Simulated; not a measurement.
# C2H7AlN radical: one molecule under many settings

Aim: run C2H7AlN radical under a spread of inputs, and see what each costs and gives.

The runs use an electronic-structure code, Gaussian basis; the settings change from run to run.

1 further run of the same task is left out (it didn't finish).

## Step 1: The relaxed structure

The geometry comes from an earlier relaxation with PBE0-D4 in a triple-zeta def2 set; it is a stationary point, not always the lowest conformer.

SMILES `C[N](C)[AlH]`, 11 atoms, charge 0, spin multiplicity 2.

Atoms are counted from 1 here; the program's logs count them from 0.

Bond lengths: C1–N2 1.442 Å, C1–H5 1.099 Å, C1–H6 1.099 Å, C1–H7 1.093 Å, N2–C3 1.444 Å, N2–Al4 1.781 Å, C3–H8 1.100 Å, C3–H9 1.092 Å, C3–H10 1.100 Å, Al4–H11 1.606 Å. Angles: N2–C1–H5 111.6°, N2–C1–H6 111.6°, N2–C1–H7 110.8°, H5–C1–H6 107.2°, H5–C1–H7 107.8°, H6–C1–H7 107.8°, C1–N2–C3 112.3°, C1–N2–Al4 124.5°, C3–N2–Al4 123.2°, N2–C3–H8 111.5°, N2–C3–H9 110.7°, N2–C3–H10 111.5°, H8–C3–H9 107.9°, H8–C3–H10 107.2°, H9–C3–H10 107.9°, N2–Al4–H11 114.9°.

## Step 2: B2GP-PLYP/def2-SVPD

Options: charge +1, multiplicity 1.

in.yaml

```yaml
crystal:
  periodic: [false, false, false]
  atoms:
    - {symbol: C, position_ang: [-0.490438, 1.295211, -0.273981]}
    - {symbol: N, position_ang: [-0.251496, -0.125191, -0.202722]}
    - {symbol: C, position_ang: [0.881284, -0.449914, 0.632061]}
    - {symbol: Al, position_ang: [-1.228882, -1.356131, -1.040450]}
    - {symbol: H, position_ang: [0.375821, 1.831042, -0.687783]}
    - {symbol: H, position_ang: [-0.691724, 1.722048, 0.719011]}
    - {symbol: H, position_ang: [-1.351942, 1.511736, -0.910971]}
    - {symbol: H, position_ang: [0.736538, -0.096118, 1.662972]}
    - {symbol: H, position_ang: [1.038468, -1.530402, 0.667746]}
    - {symbol: H, position_ang: [1.804919, 0.012829, 0.255673]}
    - {symbol: H, position_ang: [-0.757149, -2.872109, -0.800958]}
basis:
  gaussian: {orbitals: def2-SVPD}
total_charge: 1
hamiltonian: {xc: {name: B2GP-PLYP}}
```

Started as:

```
$ dft run in.yaml --threads 4 --pin off --events-out ev --progress --plain --max-ram 10444MiB
```

Output:

```text
Functional definition: B2GP-PLYP
  name "B2GP-PLYP"
  cite "Karton, Tarnopolsky, Lamère, Schatz & Martin, J. Phys. Chem. A 112, 12868 (2008) doi:10.1021/jp801805p"
  cite "Becke, Phys. Rev. A 38, 3098 (1988) doi:10.1103/PhysRevA.38.3098"
  cite "Lee, Yang & Parr, Phys. Rev. B 37, 785 (1988) doi:10.1103/PhysRevB.37.785"
  parameter a = 0.65
  parameter c = 0.36
  exchange = (1 - a)*b88_x + a*exact_x
  correlation = (1 - c)*lyp_c + c*(mp2_os + mp2_ss)
1365 factors; integrals over basis functions are off by at most 1.0e-3 eV
mean field evaluation 1: about -10235.3502 eV, gradient 6.7e1 eV
mean field evaluation 2: about -10235.5356 eV, gradient 6.7e1 eV
mean field evaluation 4: about -10245.0697 eV, gradient 2.4e1 eV
mean field evaluation 8: about -10246.7091 eV, gradient 1.2e0 eV
mean field evaluation 16: about -10246.7183 eV, gradient 1.2e-3 eV
mean field -10246.71829409 eV, -376.5599518325 hartree, gradient 5.6e-6 eV, S^2 0.000000; 1 other end points of the search recorded, 0 dependent functions left out
8 core orbitals not correlated: weight in the atoms' cores, before any rotation towards them, 1.000 or more for the frozen orbitals, at most 0.000 for the correlated occupied ones
reference -10246.71842065 eV, -376.5599564838 hartree; 11, 11 occupied and 121, 121 virtual orbitals, 1365 factors
second order -17.01546624 eV of doubles, -0.00000000 eV of singles
Total energy: -10252.84398850 eV, -376.7850669501 hartree
```

Run time: 3.3 s. Hardware: 4 threads of Arm Neoverse V1, shared host.

## Step 3: rPW86-PBE/6-31++G**

This run has multiplicity 4, restricted open-shell orbitals, atoms shaken by 0.03 Å, D4 dispersion, the search for lower states set to light.

in.yaml

```yaml
crystal:
  periodic: [false, false, false]
  atoms:
    - {symbol: C, position_ang: [-0.489030, 1.330095, -0.243589]}
    - {symbol: N, position_ang: [-0.254811, -0.082113, -0.239796]}
    - {symbol: C, position_ang: [0.839412, -0.415443, 0.623489]}
    - {symbol: Al, position_ang: [-1.288856, -1.363298, -1.052268]}
    - {symbol: H, position_ang: [0.386658, 1.836171, -0.687099]}
    - {symbol: H, position_ang: [-0.697680, 1.743559, 0.652636]}
    - {symbol: H, position_ang: [-1.331989, 1.504610, -0.894244]}
    - {symbol: H, position_ang: [0.741081, -0.097490, 1.677245]}
    - {symbol: H, position_ang: [1.056518, -1.518339, 0.645036]}
    - {symbol: H, position_ang: [1.797768, -0.030876, 0.275839]}
    - {symbol: H, position_ang: [-0.792792, -2.916914, -0.783583]}
basis:
  gaussian: {orbitals: "6-31++G**"}
magnetization: {spin_polarized: false, initial_magnetization: 3}
hamiltonian: {xc: {name: rPW86-PBE}, dispersion: d4}
scf: {lower_state_search: light}
output: {forces: true}
```

The command is unchanged.

Output (excerpt; [...] marks lines left out):

```text
Functional definition: rPW86-PBE
  name "rPW86-PBE"
  cite "Murray, Lee & Langreth, J. Chem. Theory Comput. 5, 2754 (2009) doi:10.1021/ct900365q"
  cite "Perdew, Burke & Ernzerhof, Phys. Rev. Lett. 77, 3865 (1996) doi:10.1103/PhysRevLett.77.3865"
  parent pbe
[...]
1251 factors; their error is unknown
[...]
mean field -10285.79129390 eV, -377.9958580911 hartree, gradient 2.6e-5 eV, S^2 3.750000; 5 other end points of the search recorded, 0 dependent functions left out
[...]
reference -10285.79146894 eV, -377.9958645235 hartree; 21, 18 occupied and 101, 104 virtual orbitals, 1251 factors
Total energy: -10286.03888607 eV, -378.0049569355 hartree
Atom 0 at    -0.489030     1.330095    -0.243589 Å, force     0.223955    -1.113916    -4.063430 eV/Å
Atom 1 at    -0.254811    -0.082113    -0.239796 Å, force     2.615050     2.230665     2.491353 eV/Å
Atom 2 at     0.839412    -0.415443     0.623489 Å, force     0.898341    -2.239156     0.476941 eV/Å
Atom 3 at    -1.288856    -1.363298    -1.052268 Å, force    -2.098264    -2.719665    -1.732354 eV/Å
Atom 4 at     0.386658     1.836171    -0.687099 Å, force     0.123386     0.062760     0.063742 eV/Å
Atom 5 at    -0.697680     1.743559     0.652636 Å, force    -0.532431     1.282892     3.699135 eV/Å
Atom 6 at    -1.331989     1.504610    -0.894244 Å, force    -0.542622     0.344629    -0.472089 eV/Å
Atom 7 at     0.741081    -0.097490     1.677245 Å, force    -0.356711     0.287009    -0.100992 eV/Å
Atom 8 at     1.056518    -1.518339     0.645036 Å, force    -0.654419     0.556636    -0.063018 eV/Å
Atom 9 at     1.797768    -0.030876     0.275839 Å, force     0.303919     0.763416    -0.373136 eV/Å
Atom 10 at    -0.792792    -2.916914    -0.783583 Å, force     0.019795     0.544729     0.073847 eV/Å
Dipole moment:     0.819771     1.077839     0.654060 e Å
```

Wall time 14 s (4 threads of Arm Neoverse V1, shared host).

Largest force 4.245 eV/Å, dipole 7.22 D.

## Step 4: HF/cc-pVTZ

Options: relativity set to none.

in.yaml

```yaml
crystal:
  periodic: [false, false, false]
  atoms:
    - {symbol: C, position_ang: [-0.490438, 1.295211, -0.273981]}
    - {symbol: N, position_ang: [-0.251496, -0.125191, -0.202722]}
    - {symbol: C, position_ang: [0.881284, -0.449914, 0.632061]}
    - {symbol: Al, position_ang: [-1.228882, -1.356131, -1.040450]}
    - {symbol: H, position_ang: [0.375821, 1.831042, -0.687783]}
    - {symbol: H, position_ang: [-0.691724, 1.722048, 0.719011]}
    - {symbol: H, position_ang: [-1.351942, 1.511736, -0.910971]}
    - {symbol: H, position_ang: [0.736538, -0.096118, 1.662972]}
    - {symbol: H, position_ang: [1.038468, -1.530402, 0.667746]}
    - {symbol: H, position_ang: [1.804919, 0.012829, 0.255673]}
    - {symbol: H, position_ang: [-0.757149, -2.872109, -0.800958]}
basis:
  gaussian: {orbitals: cc-pVTZ}
magnetization: {spin_polarized: true, initial_magnetization: 1}
hamiltonian: {xc: {name: HF}, pseudopotentials: {relativity: none}}
output: {forces: true}
```

Launched as before.

Output (excerpt; [...] marks lines left out):

```text
Functional definition: HF
  name "HF"
  cite "Fock, Z. Phys. 61, 126 (1930) doi:10.1007/BF01340294"
  parent pbe
[...]
1415 factors; their error is unknown
[...]
mean field -10237.27106456 eV, -376.2127725511 hartree, gradient 1.9e-5 eV, S^2 0.755881; 0 other end points of the search recorded, 0 dependent functions left out
[...]
reference -10237.27106456 eV, -376.2127725511 hartree; 20, 19 occupied and 202, 203 virtual orbitals, 1415 factors
Total energy: -10237.27106456 eV, -376.2127725511 hartree
Atom 0 at    -0.490438     1.295211    -0.273981 Å, force    -0.030095     0.343814     0.003631 eV/Å
Atom 1 at    -0.251496    -0.125191    -0.202722 Å, force    -0.109593    -0.098915    -0.090941 eV/Å
Atom 2 at     0.881284    -0.449914     0.632061 Å, force     0.282846    -0.057661     0.210368 eV/Å
Atom 3 at    -1.228882    -1.356131    -1.040450 Å, force     0.154322    -0.075246     0.110923 eV/Å
Atom 4 at     0.375821     1.831042    -0.687783 Å, force    -0.290112    -0.152255     0.120442 eV/Å
Atom 5 at    -0.691724     1.722048     0.719011 Å, force     0.047815    -0.117808    -0.324998 eV/Å
Atom 6 at    -1.351942     1.511736    -0.910971 Å, force     0.271836    -0.020410     0.204747 eV/Å
Atom 7 at     0.736538    -0.096118     1.662972 Å, force     0.059802    -0.125319    -0.319639 eV/Å
Atom 8 at     1.038468    -1.530402     0.667746 Å, force    -0.021162     0.361047     0.011797 eV/Å
Atom 9 at     1.804919     0.012829     0.255673 Å, force    -0.281205    -0.159980     0.129400 eV/Å
Atom 10 at    -0.757149    -2.872109    -0.800958 Å, force    -0.084454     0.102732    -0.055730 eV/Å
Dipole moment:     0.025708     0.173118     0.033051 e Å
```

It took 3.4 s on 4 threads of Arm Neoverse V1, shared host; peak memory 0.63 GiB.

Largest force 0.362 eV/Å, dipole 0.86 D, ⟨S²⟩ 0.756.

## Step 5: B97M-V/def2-mTZVPP

Options: restricted open-shell orbitals, finite nuclei.

in.yaml: that of step 4 with these lines changed.

```diff
@@ -15,5 +15,4 @@
 basis:
-  gaussian: {orbitals: cc-pVTZ}
-magnetization: {spin_polarized: true, initial_magnetization: 1}
-hamiltonian: {xc: {name: HF}, pseudopotentials: {relativity: none}}
-output: {forces: true}
+  gaussian: {orbitals: def2-mTZVPP, nuclear_model: gaussian}
+magnetization: {spin_polarized: false, initial_magnetization: 1}
+hamiltonian: {xc: {name: B97M-V}}
```

The command is unchanged.

Output (excerpt; [...] marks lines left out):

```text
Functional definition: B97M-V
  name "B97M-V"
  cite "Mardirossian & Head-Gordon, J. Chem. Phys. 142, 074111 (2015) doi:10.1063/1.4907719"
  cite "Becke, J. Chem. Phys. 107, 8554 (1997) doi:10.1063/1.475007"
  cite "Vydrov & Van Voorhis, J. Chem. Phys. 133, 244103 (2010) doi:10.1063/1.3521275"
  # Of w^i u^j: cxij and so on, Table III.
[...]
  gx(w, u) = cx00 + cx01*u + cx02*u^2 + (cx10 + cx11*u)*w
  gss(w, u) = css00 + css02*u^2 + css10*w + (css32*w^3 + css42*w^4)*u^2
  gos(w, u) = cos00 + cos01*u + cos03*u^3 + cos10*w + cos32*w^3*u^2
[...]
      + integral(e_c_pw_mod_opposite_spin*gos(b97_w_opposite, b97_u_opposite)) + vv10(b, c)
1159 factors; their error is unknown
[...]
mean field -10273.61736460 eV, -377.5484744410 hartree, gradient 1.0e-5 eV, S^2 0.750000; 1 other end points of the search recorded, 0 dependent functions left out
reference -10273.61742645 eV, -377.5484767140 hartree; 20, 19 occupied and 99, 100 virtual orbitals, 1159 factors
Total energy: -10273.61742645 eV, -377.5484767140 hartree
```

It took 10 s on 4 threads of Arm Neoverse V1, shared host.

## Step 6: wPBEh/def2-SVP

Set apart from the defaults: restricted open-shell orbitals.

in.yaml: that of step 5 with these lines changed.

```diff
@@ -15,4 +15,4 @@
 basis:
-  gaussian: {orbitals: def2-mTZVPP, nuclear_model: gaussian}
+  gaussian: {orbitals: def2-SVP}
 magnetization: {spin_polarized: false, initial_magnetization: 1}
-hamiltonian: {xc: {name: B97M-V}}
+hamiltonian: {xc: {name: wPBEh}}
```

Launched as before.

Output (excerpt; [...] marks lines left out):

```text
Functional definition: wPBEh
  name "wPBEh"
  cite "Heyd, Scuseria & Ernzerhof, J. Chem. Phys. 118, 8207 (2003) doi:10.1063/1.1564060"
  cite "Krukau, Vydrov, Izmaylov & Scuseria, J. Chem. Phys. 125, 224106 (2006) doi:10.1063/1.2404663"
  cite "Heyd & Scuseria, J. Chem. Phys. 120, 7274 (2004) doi:10.1063/1.1668634"
  cite "Ernzerhof & Perdew, J. Chem. Phys. 109, 3313 (1998) doi:10.1063/1.476928"
  cite "Perdew, Burke & Ernzerhof, Phys. Rev. Lett. 77, 3865 (1996) doi:10.1103/PhysRevLett.77.3865"
  parent pbe
[...]
958 factors; integrals over basis functions are off by at most 1.5e-3 eV
92 factors; integrals over basis functions are off by at most 7.6e-7 eV
[...]
mean field -10262.58055980 eV, -377.1428793456 hartree, gradient 4.7e-5 eV, S^2 0.750000; 1 other end points of the search recorded, 0 dependent functions left out
reference -10262.58059794 eV, -377.1428807472 hartree; 20, 19 occupied and 75, 76 virtual orbitals, 958 factors
Total energy: -10262.58059794 eV, -377.1428807472 hartree
```

It took 2.4 s on 4 threads of Arm Neoverse V1, shared host.

(Continued in part 2 of 2.)
